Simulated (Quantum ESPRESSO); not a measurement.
Crystal: ZrB.

```
Zr B
1.0
     0.00000    2.32500    2.32500
     2.32500    0.00000    2.32500
     2.32500    2.32500    0.00000
Zr B
1 1
Cartesian
  0.0000 0.0000 0.0000
  2.3250 2.3250 2.3250
```

Base run:

| Quantity | Value |
| --- | --- |
| Program | Quantum ESPRESSO 7.5 |
| Functional | PBEsol |
| Potentials or basis | GBRV 1.5 PBEsol |
| Cutoff | 612 eV |
| Density cutoff | 4898 eV |
| k mesh | 10 × 10 × 10 |
| Occupations | fermi-dirac, width 0.05 eV |
| Spin | no spin polarisation |
| Hubbard terms | Zr d U = 3 eV |

Its results: band gap on the k mesh none (metal or under the smearing width); pressure 34.4 GPa.

Task: The run is repeated on the same cell with these changes: hubbard terms from Zr d U = 3 eV to none. What comes out?

Result: Band gap on the k mesh none (metal or under the smearing width); pressure 29.1 GPa.

Caveats: the pressure on the cell as given is tens of GPa; U without spin polarisation on a metal has little footing (some runs); the U is typed as a test and isn't derived for this compound (some runs).

Not every run made on this cell is shown here.

Wall-clock times with 2 atoms in the input: PBEsol+U single point, 8.7 s; PBEsol single point, 8.8 s. They ran on 2 MPI ranks of Intel Xeon Platinum 8375C (Ice Lake). Launch command: `OMP_NUM_THREADS=1 mpirun -n 2 pw.x -nk 2 -in pw.in > pw.out`. The times give a sense of scale, and aren't a controlled comparison. The hosts were shared, so the times are rough.
